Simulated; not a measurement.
Relaxation of a periodic cell of 17 atoms, NaMg$_{8}$O$_{8}$ (host MgO, host structure Fm-3m, interstitial Na), to a largest force component of 0.03 eV/Å in at most 60 steps.

Method: DFT PBE-D3(BJ), scalar-relativistic, plane waves, PAW. Settings: PAW set soft_1, cutoff 420 eV, k mesh 3x3x3, gaussian smearing 0.05 eV, spin collinear.

```xyz
17
Lattice="0.0000 4.3360 4.3360 4.3360 0.0000 4.3360 4.3360 4.3360 0.0000" Properties=species:S:1:pos:R:3
Mg 0.000 0.000 0.000
O 2.168 2.168 2.168
Mg 2.168 2.168 0.000
O 4.336 4.336 2.168
Mg 2.168 0.000 2.168
O 4.336 2.168 4.336
Mg 4.336 2.168 2.168
O 6.504 4.336 4.336
Mg 0.000 2.168 2.168
O 2.168 4.336 4.336
Mg 2.168 4.336 2.168
O 4.336 6.504 4.336
Mg 2.168 2.168 4.336
O 4.336 4.336 6.504
Mg 4.336 4.336 4.336
O 6.504 6.504 6.504
Na 1.083 1.091 -1.082
```

Where does it end, and by what steps?

It converged. Limits of this set-up: a small cell, in which the defect meets its images, a typed lattice constant that wasn't relaxed here. After 4 steps the energy has fallen by 3.212 eV; Mg3 moved furthest, 0.24 Å.

```csv
step,energy less start (eV),largest force component (eV/Å),accepted
0,0.0000,3.546,yes
1,-1.9897,1.939,yes
2,-3.1805,0.263,yes
3,-3.2104,0.047,yes
4,-3.2120,0.013,yes
```

```xyz
17
Lattice="0.0000 4.3360 4.3360 4.3360 0.0000 4.3360 4.3360 4.3360 0.0000" Properties=species:S:1:pos:R:3
Mg -0.139 -0.140 0.139
O 2.167 2.167 2.169
Mg 2.309 2.308 0.140
O 4.337 4.337 2.169
Mg 2.186 -0.018 2.150
O 4.276 2.228 4.396
Mg 4.196 2.308 2.028
O 6.503 4.337 4.335
Mg -0.018 2.186 2.150
O 2.227 4.278 4.395
Mg 2.307 4.197 2.029
O 4.338 6.503 4.335
Mg 2.186 2.186 4.354
O 4.278 4.278 6.446
Mg 4.318 4.318 4.354
O 6.564 6.564 6.444
Na 1.084 1.088 -1.083
```

Whether the end is a true minimum wasn't checked by a vibrational analysis.

Run time: 32 s on 4 threads of Intel(R) Xeon(R) Platinum 8259CL CPU @ 2.50GHz (Skylake/Cascade Lake), with other jobs on the host, peak memory 0.8 GiB.
